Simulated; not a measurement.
# In2CuO4: guest atoms put in, part 2 of 4

The task, for In2CuO4: relax the crystal and put Li on empty sites and find the uptake energy and the swelling.

DFT PBE+D3(BJ), scalar-relativistic, plane waves, PAW. The steps go on from the part before.

### Step 3. A loose first relaxation

Input file input.yaml:

```yaml
crystal:
  lattice:
    - [-1.9785, 1.9785, 6.04]
    - [1.9785, -1.9785, 6.04]
    - [1.9785, 1.9785, -6.04]
  atoms:
    - { symbol: In, position: [0.3529, 0.3529, 0.0] }
    - { symbol: In, position: [0.6471, 0.6471, 0.0] }
    - { symbol: Cu, position: [0.0, 0.0, 0.0], spin: 0.18 }
    - { symbol: O, position: [0.5, 0.0, 0.5], spin: 0.05 }
    - { symbol: O, position: [0.0, 0.5, 0.5], spin: 0.05 }
    - { symbol: O, position: [0.75, 0.25, 0.5] }
    - { symbol: O, position: [0.25, 0.75, 0.5] }
basis:
  ecutwfc: 420
kpoints:
  mp_grid: { grid: [8, 8, 8] }
hamiltonian:
  xc: pbe
  dispersion: d3bj
scf:
  occupations: { method: gaussian, width: 0.1 }
output:
  forces: true
  stress: true
  eigenvalues: true
  populations: true
magnetization:
  spin_polarized: true
relax:
  adjacent_minimum: "off"
  f_tol: 0.05
  max_steps: 70
  cell: { stress_tol: 0.5 }
```

Run with:

```
dft run input.yaml --threads 2 --pin off --max-ram 5120MiB --backend cpu --events-out ev --progress --plain --runs-dir out
```

The program printed:

```text
Warning: RAYON_NUM_THREADS=2 ignored (pool sized by the plan → 2); use --threads N
basis.fft_grid_basis auto: the FFT boxes are laid along the combinations [[1, 0, 1], [0, 1, 1], [0, 0, 1]] of the cell's own vectors, 3.957, 3.957 and 6.657 Å long. The dense box has 27×27×45 points. Along the cell's own vectors, as sized, it would have 45×45×45, 2.78 times as many. Of the 16 symmetry operations that the crystal satisfies within crystal.symmetry.tolerance (time reversal apart; of a slab, those that keep its plane) the dense box along the cell's own vectors carries 16, and the one as laid loses 12 of those. basis.fft_grid_basis: typed keeps the cell's own vectors: state it where this run's energies or levels are differenced outside the engine with another run's, or held beside a run that keeps those vectors.
Engine: dft, aarch64-unknown-linux-gnu
Pseudopotentials: kind: paw
Pseudopotential: In, paw, valence charge 13, recommended cutoff 420 eV (normal), In.paw
Pseudopotential: Cu, paw, valence charge 19, recommended cutoff 420 eV (normal), Cu.paw
Pseudopotential: O, paw, valence charge 6, recommended cutoff 420 eV (normal), O.paw
Functional definition: PBE
  parameter kappa = 0.804
  parameter beta = 0.06672455060314922
  exchange = pbe_x(kappa = kappa, mu = beta*pi^2/3)
  correlation = pbe_c(beta = beta)
Crystal: 7 atoms, lattice volume = 94.573 Å³
Basis set: ecut = 420 eV, 1857 PW (Γ), FFT grids on a1+a3, a2+a3, a3, exchange–correlation on 54×54×90 points (8 copies of the dense FFT grid, shifted against one another)
Bands: 42, of which v1, the nominal top of the filled ones, is band 35 counted from 1 (34 counted from 0)
Symmetry: 16 space group operations
Space group: I4/mmm (ITA 139), of the structure as read, at distance tolerance 4.6e-5 Å
Magnetic group: BNS 139.531 (UNI 1191), of the structure as read, at distance tolerance 4.6e-5 Å
k-points: 59 of 512
Non-local potential: In, projectors of the file, l = 0: 2, l = 1: 2, l = 2: 2, l = 3: 2
Non-local potential: Cu, projectors of the file, l = 0: 3, l = 1: 2, l = 2: 3, l = 3: 1
Non-local potential: O, projectors of the file, l = 0: 2, l = 1: 2, l = 2: 1
PAW form: soft (Blöchl's): semilocal exchange-correlation on the pseudo side does not see the compensation charge
PAW one-centre angular grid: In, 590 points (default); XC on 64 Gauss nodes
PAW one-centre angular grid: Cu, 590 points (default); XC on 64 Gauss nodes
PAW one-centre angular grid: O, 110 points (default); XC on 64 Gauss nodes
Initial density: superposition of atomic densities (chi_scale 0.1, normalization cell, long waves kept (reshape's long-wave potential 0.11 eV rms))
Starting moments: Σ|m| = 0.28 μB on 3 of 7 sites
Initial wavefunctions: pseudopotential atomic-orbital guess
Functional: x = pbe(κ = 0.804, μ = 0.2195149727645171), c = pbe(β = 0.06672455060314922)
iter 1 solved again at ethr=2.70e-3 eV; its pass at ethr=3.10e-3 eV (dr2=1.86e0 eV) is discarded
SCF iter   1: F=—  HF=-20089.028239 eV  |F-HF|=—  |Δ(HF+E_count)|=         —  Δρ=3.17e-2 (↑3.05e-2 ↓3.17e-2)  dr2=1.87e0  dr2_m=2.49e-2  M=0.109 μB ∫|m|=0.126 μB  β_m=0.30  ethr=2.70e-3  ⟨swp⟩=1.3  Hψ=23896  notcnv=0
preconditioner: auto → Kerker (q_TF=auto, 2.589 Å⁻¹)  [metal: Δε(μ)=0.048 eV  Ē_g=13.749 eV  σ=0.100 eV  W_gap=0.26  n_scr=32 (ndim 8)  ℏωp=29.8 eV  f_vac=0.000  D(μ)=1.57/eV (n_scr^D=10)]
spin=Collinear: Kerker preconditioning applied to the charge; magnetization (m = ρ↑ − ρ↓) channel mixes plain (no charge-response kernel on spin).
SCF iter   2: F=—  HF=-20088.855544 eV  |F-HF|=—  |Δ(HF+E_count)|=   1.73e-1  Δρ=2.33e-2 (↑2.33e-2 ↓2.22e-2)  dr2=1.04e0  dr2_m=1.25e-2  M=0.102 μB ∫|m|=0.116 μB  β_m=0.30  ethr=2.70e-3  ⟨swp⟩=2.0  Hψ=5685  notcnv=0
SCF iter   3: F=—  HF=-20088.717058 eV  |F-HF|=—  |Δ(HF+E_count)|=   1.38e-1  Δρ=8.41e-3 (↑7.37e-3 ↓8.41e-3)  dr2=1.55e-1  dr2_m=5.25e-3  M=0.111 μB ∫|m|=0.121 μB  β_m=0.30  ethr=1.50e-3  ⟨swp⟩=2.4  Hψ=9124  notcnv=0  defer=304
SCF iter   4: F=—  HF=-20088.690225 eV  |F-HF|=—  |Δ(HF+E_count)|=   2.68e-2  Δρ=5.50e-3 (↑5.50e-3 ↓3.63e-3)  dr2=7.47e-2  dr2_m=2.43e-3  M=0.110 μB ∫|m|=0.119 μB  β_m=0.30  ethr=2.25e-4  ⟨swp⟩=2.0  Hψ=8335  notcnv=0  defer=304
SCF iter   5: F=—  HF=-20088.690209 eV  |F-HF|=—  |Δ(HF+E_count)|=   1.59e-5  Δρ=3.11e-3 (↑3.11e-3 ↓2.26e-3)  dr2=2.42e-2  dr2_m=1.14e-3  M=0.114 μB ∫|m|=0.121 μB  β_m=0.30  ethr=1.08e-4  ⟨swp⟩=1.0  Hψ=5725  notcnv=0  defer=304
SCF iter   6: F=—  HF=-20088.696586 eV  |F-HF|=—  |Δ(HF+E_count)|=   6.38e-3  Δρ=2.10e-3 (↑1.47e-3 ↓2.10e-3)  dr2=7.48e-3  dr2_m=4.87e-4  M=0.118 μB ∫|m|=0.125 μB  β_m=1.00  ethr=3.51e-5  ⟨swp⟩=2.0  Hψ=6762  notcnv=0  defer=304
SCF iter   7: F=—  HF=-20088.698614 eV  |F-HF|=—  |Δ(HF+E_count)|=   2.03e-3  Δρ=1.40e-3 (↑1.40e-3 ↓1.28e-3)  dr2=5.04e-3  dr2_m=6.00e-6  M=0.120 μB ∫|m|=0.126 μB  β_m=0.30  ethr=1.08e-5  ⟨swp⟩=2.0  Hψ=5747  notcnv=0  defer=304
SCF iter   8: F=—  HF=-20088.698874 eV  |F-HF|=—  |Δ(HF+E_count)|=   2.60e-4  Δρ=1.16e-3 (↑1.16e-3 ↓9.68e-4)  dr2=3.40e-3  dr2_m=1.26e-5  M=0.122 μB ∫|m|=0.127 μB  β_m=0.30  ethr=7.31e-6  ⟨swp⟩=1.0  Hψ=4650  notcnv=0  defer=304
SCF iter   9: F=—  HF=-20088.698757 eV  |F-HF|=—  |Δ(HF+E_count)|=   1.17e-4  Δρ=5.92e-4 (↑3.45e-4 ↓5.92e-4)  dr2=3.35e-4  dr2_m=1.95e-5  M=0.123 μB ∫|m|=0.128 μB  β_m=0.30  ethr=4.93e-6  ⟨swp⟩=2.0  Hψ=5771  notcnv=0  defer=304
SCF iter  10: F=—  HF=-20088.698939 eV  |F-HF|=—  |Δ(HF+E_count)|=   1.82e-4  Δρ=6.33e-4 (↑3.33e-4 ↓6.33e-4)  dr2=4.31e-4  dr2_m=2.43e-5  M=0.125 μB ∫|m|=0.130 μB  β_m=0.30  ethr=4.86e-7  ⟨swp⟩=2.0  Hψ=5693  notcnv=0  defer=305
SCF iter  11: F=—  HF=-20088.699163 eV  |F-HF|=—  |Δ(HF+E_count)|=   2.24e-4  Δρ=4.51e-4 (↑1.30e-4 ↓4.51e-4)  dr2=2.37e-4  dr2_m=2.80e-5  M=0.126 μB ∫|m|=0.131 μB  β_m=0.30  ethr=4.86e-7  ⟨swp⟩=2.0  Hψ=7417  notcnv=0  defer=305
SCF iter  12: F=—  HF=-20088.699121 eV  |F-HF|=—  |Δ(HF+E_count)|=   4.14e-5  Δρ=3.26e-4 (↑3.26e-4 ↓9.70e-5)  dr2=6.69e-5  dr2_m=2.91e-5  M=0.128 μB ∫|m|=0.133 μB  β_m=1.00  ethr=3.44e-7  ⟨swp⟩=1.8  Hψ=5053  notcnv=0  defer=305
SCF iter  13: F=—  HF=-20088.699202 eV  |F-HF|=—  |Δ(HF+E_count)|=   8.07e-5  Δρ=9.53e-5 (↑5.20e-5 ↓9.53e-5)  dr2=4.59e-6  dr2_m=4.17e-6  M=0.130 μB ∫|m|=0.134 μB  β_m=1.00  ethr=9.70e-8  ⟨swp⟩=2.0  Hψ=7121  notcnv=0  defer=305
SCF iter  14: F=—  HF=-20088.699207 eV  |F-HF|=—  |Δ(HF+E_count)|=   5.30e-6  Δρ=6.86e-5 (↑6.86e-5 ↓4.91e-5)  dr2=2.10e-6  dr2_m=2.68e-6  M=0.131 μB ∫|m|=0.136 μB  β_m=0.30  ethr=6.65e-9  ⟨swp⟩=2.0  Hψ=6016  notcnv=0  defer=305
Mixer restart at iter 14: flushing history
spin-set hold released at iteration 14 (site moments contracting): the magnetisation degrees of freedom join the quasi-Newton model from the next iteration; the mixer history was flushed
SCF iter  15: F=—  HF=-20088.699216 eV  |F-HF|=—  |Δ(HF+E_count)|=   8.21e-6  Δρ=8.98e-5 (↑8.98e-5 ↓8.05e-5)  dr2=1.40e-6  dr2_m=6.10e-6  M=0.132 μB ∫|m|=0.137 μB  β_m=0.65  ethr=3.05e-9  ⟨swp⟩=1.8  Hψ=5114  notcnv=0  defer=305
SCF iter  16: F=—  HF=-20088.699228 eV  |F-HF|=—  |Δ(HF+E_count)|=   1.23e-5  Δρ=1.33e-4 (↑1.33e-4 ↓1.10e-4)  dr2=1.51e-6  dr2_m=1.27e-5  M=0.134 μB ∫|m|=0.139 μB  β_m=0.77  ethr=2.03e-9  ⟨swp⟩=2.0  Hψ=8522  notcnv=0  defer=305
SCF iter  17: F=—  HF=-20088.699240 eV  |F-HF|=—  |Δ(HF+E_count)|=   1.17e-5  Δρ=1.98e-4 (↑4.79e-5 ↓1.98e-4)  dr2=2.77e-5  dr2_m=1.01e-5  M=0.137 μB ∫|m|=0.142 μB  β_m=0.21  ethr=2.03e-9  ⟨swp⟩=2.0  Hψ=8790  notcnv=0  defer=305
SCF iter  18: F=—  HF=-20088.699238 eV  |F-HF|=—  |Δ(HF+E_count)|=   2.07e-6  Δρ=4.48e-5 (↑2.34e-5 ↓4.48e-5)  dr2=6.95e-7  dr2_m=9.42e-7  M=0.138 μB ∫|m|=0.143 μB  β_m=0.34  ethr=2.03e-9  ⟨swp⟩=2.0  Hψ=8790  notcnv=0  defer=305
SCF iter  19: F=—  HF=-20088.699245 eV  |F-HF|=—  |Δ(HF+E_count)|=   7.87e-6  Δρ=1.78e-5 (↑8.55e-6 ↓1.78e-5)  dr2=4.74e-7  dr2_m=5.66e-8  M=0.142 μB ∫|m|=0.147 μB  β_m=0.75  ethr=1.01e-9  ⟨swp⟩=2.0  Hψ=8720  notcnv=0  defer=305
SCF iter  20: F=—  HF=-20088.699247 eV  |F-HF|=—  |Δ(HF+E_count)|=   1.98e-6  Δρ=2.53e-5 (↑2.53e-5 ↓1.25e-5)  dr2=9.10e-7  dr2_m=5.06e-8  M=0.145 μB ∫|m|=0.150 μB  β_m=0.70  ethr=6.87e-10  ⟨swp⟩=2.0  Hψ=8766  notcnv=0  defer=305
SCF iter  21: F=—  HF=-20088.699247 eV  |F-HF|=—  |Δ(HF+E_count)|=   7.98e-8  Δρ=4.39e-6 (↑2.66e-6 ↓4.39e-6)  dr2=1.92e-8  dr2_m=7.59e-9  M=0.144 μB ∫|m|=0.150 μB  β_m=0.74  ethr=1.45e-10  ⟨swp⟩=7.7  Hψ=21513  notcnv=0
SCF iter  22: F=—  HF=-20088.699247 eV  |F-HF|=—  |Δ(HF+E_count)|=   4.93e-9  Δρ=2.59e-6 (↑2.59e-6 ↓8.97e-7)  dr2=9.02e-9  dr2_m=1.13e-9  M=0.144 μB ∫|m|=0.150 μB  β_m=0.87  ethr=2.78e-11  ⟨swp⟩=3.0  Hψ=11777  notcnv=0
SCF iter  23: F=—  HF=-20088.699247 eV  |F-HF|=—  |Δ(HF+E_count)|=   1.31e-9  Δρ=1.74e-6 (↑1.37e-6 ↓1.74e-6)  dr2=7.52e-9  dr2_m=1.57e-10  M=0.144 μB ∫|m|=0.150 μB  β_m=0.85  ethr=1.31e-11  ⟨swp⟩=2.6  Hψ=10364  notcnv=0
SCF iter  24: F=-20088.699247 eV  HF=-20088.699247 eV  |F-HF|=2.91e-11  |Δ(HF+E_count)|=  8.62e-10  Δρ=2.09e-7 (↑1.94e-7 ↓2.09e-7)  dr2=1.50e-10  dr2_m=8.61e-12  M=0.144 μB ∫|m|=0.150 μB  ethr=1.09e-11  ⟨swp⟩=2.9  Hψ=10770  notcnv=0
SCF 1 converged in 24 iterations: F = -20088.699247 eV  dr2 = 1.50e-10
relax step   1: F+E_penalty+E_count = -20088.69924734 eV  Δ(F+E_penalty+E_count) = +0.000e0 eV  max|allowed force component| = 1.653e0 eV/Å  Δτ_max = 0.0000 Å  P = -16.709 GPa  Ω = 94.573 Å³  (24 SCF iters, dr2 threshold 1.00e-7 eV, accepted)
[... from here on, the SCF cycles and remarks between the steps are left out ...]
relax step   2: F+E_penalty+E_count = -20089.51803813 eV  Δ(F+E_penalty+E_count) = -8.188e-1 eV  max|allowed force component| = 1.606e-1 eV/Å  Δτ_max = 0.0824 Å  P = -7.342 GPa  Ω = 86.440 Å³  energy of the carried Pulay correction = +3.058e-2 eV  (13 SCF iters, dr2 threshold 7.00e-7 eV, accepted)
relax step   3: F+E_penalty+E_count = -20089.59257732 eV  Δ(F+E_penalty+E_count) = -7.454e-2 eV  max|allowed force component| = 3.075e-1 eV/Å  Δτ_max = 0.0346 Å  P = +5.577 GPa  Ω = 79.371 Å³  energy of the carried Pulay correction = +5.950e-2 eV  (12 SCF iters, dr2 threshold 7.00e-7 eV, accepted)
relax step   4: F+E_penalty+E_count = -20089.63786911 eV  Δ(F+E_penalty+E_count) = -4.529e-2 eV  max|allowed force component| = 5.676e-2 eV/Å  Δτ_max = 0.0303 Å  P = -0.380 GPa  Ω = 82.180 Å³  energy of the carried Pulay correction = +4.773e-2 eV  (9 SCF iters, dr2 threshold 7.00e-7 eV, accepted)
relax step   5: F+E_penalty+E_count = -20089.63931434 eV  Δ(F+E_penalty+E_count) = -1.445e-3 eV  max|allowed force component| = 6.510e-3 eV/Å  Δτ_max = 0.0036 Å  P = +0.005 GPa  Ω = 81.999 Å³  energy of the carried Pulay correction = +4.848e-2 eV  (6 SCF iters, dr2 threshold 7.00e-7 eV, accepted)
relax step   6: F+E_penalty+E_count = -20089.61346358 eV  Δ(F+E_penalty+E_count) = +2.585e-2 eV  max|allowed force component| = 1.192e-2 eV/Å  Δτ_max = 0.0000 Å  P = -0.488 GPa  Ω = 81.999 Å³  stress off target by 5.56e-1 GPa  SCF on the basis re-selected at this cell (its energy is not comparable with the rows above)  (9 SCF iters)
relax step   7: F+E_penalty+E_count = -20089.61518642 eV  Δ(F+E_penalty+E_count) = -1.723e-3 eV  max|allowed force component| = 1.913e-2 eV/Å  Δτ_max = 0.0027 Å  P = -0.016 GPa  Ω = 81.695 Å³  energy of the carried Pulay correction = +1.283e-3 eV  (8 SCF iters, dr2 threshold 7.00e-7 eV, accepted)
relax step   8: F+E_penalty+E_count = -20089.61392035 eV  Δ(F+E_penalty+E_count) = +1.266e-3 eV  max|allowed force component| = 1.906e-2 eV/Å  Δτ_max = 0.0000 Å  P = -0.032 GPa  Ω = 81.695 Å³  stress off target by 8.40e-2 GPa  SCF on the basis re-selected at this cell (its energy is not comparable with the rows above)  (5 SCF iters)
basis re-selected at this cell: Δ(F+E_penalty+E_count) = +1.266e-3 eV, ΔP = -0.016 GPa vs the last step (what re-selecting the basis moved, of the pressure what is left beyond the Pulay correction that the steps carried, after the strain that the cell walked since its last selection, with what the two solves' SCF thresholds leave and, on support functions, any second-order correction that the steps lacked; it is no measure of the basis error at this ecutwfc). This SCF's stress stands 8.40e-2 GPa from its target on what of the cell is left free (relax.cell.stress_tol is 5.00e-1 GPa) and its largest allowed force component is 1.91e-2 eV/Å (relax.f_tol is 5.00e-2 eV/Å): within both
SCF converged after 5 iterations
Magnetization: 0.1184 μB (34.5592 up, 34.4408 down)
Absolute magnetization: 0.1213 μB (∫|ρ↑−ρ↓|, with the PAW one-centre terms)
Spin contamination: 0.0007 ħ² per cell (⟨S²⟩ above its minimum at these occupations)
Per-site moments (μB) at R_I (Å): [(-0.00011334118424997796, 0.905988411471194), (-0.0001133411842499292, 0.9059884114711944), (0.07778299460984904, 0.7870256981029119), (0.015383660395825931, 0.787025698102912), (0.015383660395826487, 0.7870256981029119), (0.0007807020077029187, 0.905988411471194), (0.0007807020077028186, 0.905988411471194)]
Free energy (F): -20089.613920 eV
Harris-Foulkes:  -20089.613920 eV  (|F-HF|=1.01e-9)
Internal energy: -20089.607890 eV  (E = F + TS)
E sigma→0 (E₀):  -20089.610905 eV
Entropy (-TS):   -0.006030 eV (-0.861 meV/atom)
Fermi energy:    11.130071 eV
--- Per-component energies (eV) ---
  E_band       = -394.624362
  E_kinetic    = 1486.967342
  E_local      = -8170.116082  (includes V_loc(G=0)·N_el)
  E_nonlocal   = 1324.680526
  E_hartree    = 3431.921739
  E_xc         = -810.608211
  E_vxc        = -685.642007  (∫ρ·V_xc dr)
  E_paw        = -10614.235679  (= ΣΔE_a)
  E_vpaw       = -1214.368456  (= ΣTr[D̂ρ^β])
  E_aug_tail   = 0.009959  (compensation charges beyond the density's cutoff)
  E_ewald      = -6736.522695
  E_disp       = -1.704790  (pairwise vdW)
  E_smearing   = -0.006030  (= −TS)
  E_closure    = -0.000000  (closes the sum)
  Σ components = -20089.613920   (vs F -20089.613920, Δ=0.00e0)
--- Forces (eV/Å), atoms counted from 1 ---
  atom   1  In     0.00000000     0.00000000    -0.01906489
  atom   2  In    -0.00000000    -0.00000000     0.01906489
  atom   3  Cu    -0.00000000     0.00000000     0.00000000
  atom   4  O      0.00000000    -0.00000000     0.00000000
  atom   5  O      0.00000000     0.00000000     0.00000000
  atom   6  O      0.00000000     0.00000000     0.00000000
  atom   7  O      0.00000000     0.00000000     0.00000000
  max |Σ_I F_I| component: 4.34e-19 eV/Å
--- Stress (GPa, compression-positive) ---
       -0.084041       0.000000       0.000000
        0.000000      -0.084041       0.000000
       -0.000000      -0.000000       0.072699
  P = ⅓ Tr σ = -0.0318 GPa (-0.318 kbar)
--- Band table (eV; the first three rows and the last of 118) ---
  k-point 0 ↑: bands = ["-101.4234", "-58.9694", "-58.9694", "-58.4577", "-7.9540", "-7.0265", "-6.2958", "-6.2531", "-2.6634", "-2.6634", "-2.5652", "-2.4974", "-2.4974", "-2.4528", "-2.4404", "-2.4063", "-2.2964", "-1.2930", "4.3656", "6.2481", "6.2481", "7.0200", "7.0200", "8.3809", "8.5493", "8.7283", "8.7283", "8.9536", "9.0443", "9.0443", "9.1585", "9.2108", "9.7157", "10.0235", "10.0235", "10.7824", "15.3244", "15.8991", "17.3746", "17.4041", "19.7427", "19.7427"]
[... 3 lines left out ...]
--- Relaxed structure (6 steps of the walk, 6 accepted, 2 SCFs on fresh bases) ---
  F+E_penalty+E_count = -20089.61392035 eV   max|allowed force component| = 1.906e-2 eV/Å   (the final SCF, on the basis selected at the relaxed cell)
  cell:  # Å, volume = 81.6952 Å³
    - [-1.9079410863100899, 1.9079410863100896, 5.610565548060863]
    - [1.9079410863100899, -1.9079410863100896, 5.610565548060863]
    - [1.9079410863100899, 1.9079410863100896, -5.610565548060863]
  atoms:
    - { symbol: In, position: [0.34695609828550894, 0.34695609828550894, -6.035254660146173e-35] }
    - { symbol: In, position: [0.653043901714491, 0.653043901714491, -6.743031023996961e-35] }
    - { symbol: Cu, position: [2.461764630052233e-19, 2.461764630052231e-19, -2.5107089276005582e-34] }
    - { symbol: O, position: [0.5, 2.4617646300522404e-19, 0.5] }
    - { symbol: O, position: [2.4617646300522313e-19, 0.5000000000000001, 0.5000000000000001] }
    - { symbol: O, position: [0.75, 0.25000000000000006, 0.5] }
    - { symbol: O, position: [0.25000000000000006, 0.7500000000000001, 0.5000000000000001] }
--- Löwdin populations: 7 sites ---
  site symbol       q [e]    m [muB]
     0     In     11.9340    -0.0009
     1     In     11.9340    -0.0009
     2     Cu     17.8855     0.0741
     3      O      6.7792     0.0215
     4      O      6.7792     0.0215
     5      O      6.7324     0.0009
     6      O      6.7324     0.0009
  spilling = 0.003236 (of n_electrons = 69.000000)
```

Run time: 2.2 min. Hardware: 2 threads of Arm Neoverse V2, shared host; peak memory 0.63 GiB.

Step by step:

| step | E - E(step 1) (eV/cell) | largest force component (eV/Å) | pressure (GPa) | volume (Å³) |
| --- | --- | --- | --- | --- |
| 1 | 0.0000 | 1.6531 | -16.71 | 94.57 |
| 2 | -0.8188 | 0.1606 | -7.34 | 86.44 |
| 3 | -0.8933 | 0.3075 | 5.58 | 79.37 |
| 4 | -0.9386 | 0.0568 | -0.38 | 82.18 |
| 5 | -0.9401 | 0.0065 | 0.01 | 82.00 |
| 6 | -0.9142 | 0.0119 | -0.49 | 82.00 |
| 7 | -0.9159 | 0.0191 | -0.02 | 81.70 |
| 8 | -0.9147 | 0.0191 | -0.03 | 81.70 |

Step 1 is the start. Steps 6, 8 each repeat the geometry before them on a plane-wave basis chosen anew, so the energy can jump there without any move.

Lengths and angles in the start's conventional setting:

|  | before | after | change |
| --- | --- | --- | --- |
| a (Å) | 3.957 | 3.816 | -3.6 % |
| b (Å) | 3.957 | 3.816 | -3.6 % |
| c (Å) | 12.080 | 11.221 | -7.1 % |
| volume (Å³/atom) | 13.51 | 11.67 | -13.6 % |
| shortest distance (Å) | 1.978 | 1.908 | -3.6 % |
| space group (0.01 Å) | I4/mmm | I4/mmm | same |

The run keeps the 16 symmetry operations of the start, so it could not have lowered the symmetry.

Site by site:

```
atom  moment in the atom's sphere (μB)  Löwdin electrons
 In1                              0.00             11.93
 In2                              0.00             11.93
 Cu3                              0.08             17.89
  O4                              0.02              6.78
  O5                              0.02              6.78
  O6                              0.00              6.73
  O7                              0.00              6.73
```

The Löwdin counts miss 0.22 of the 69 electrons, which the atomic orbitals do not span, so they are no charges.

(Part 2 of 4 ends here.)
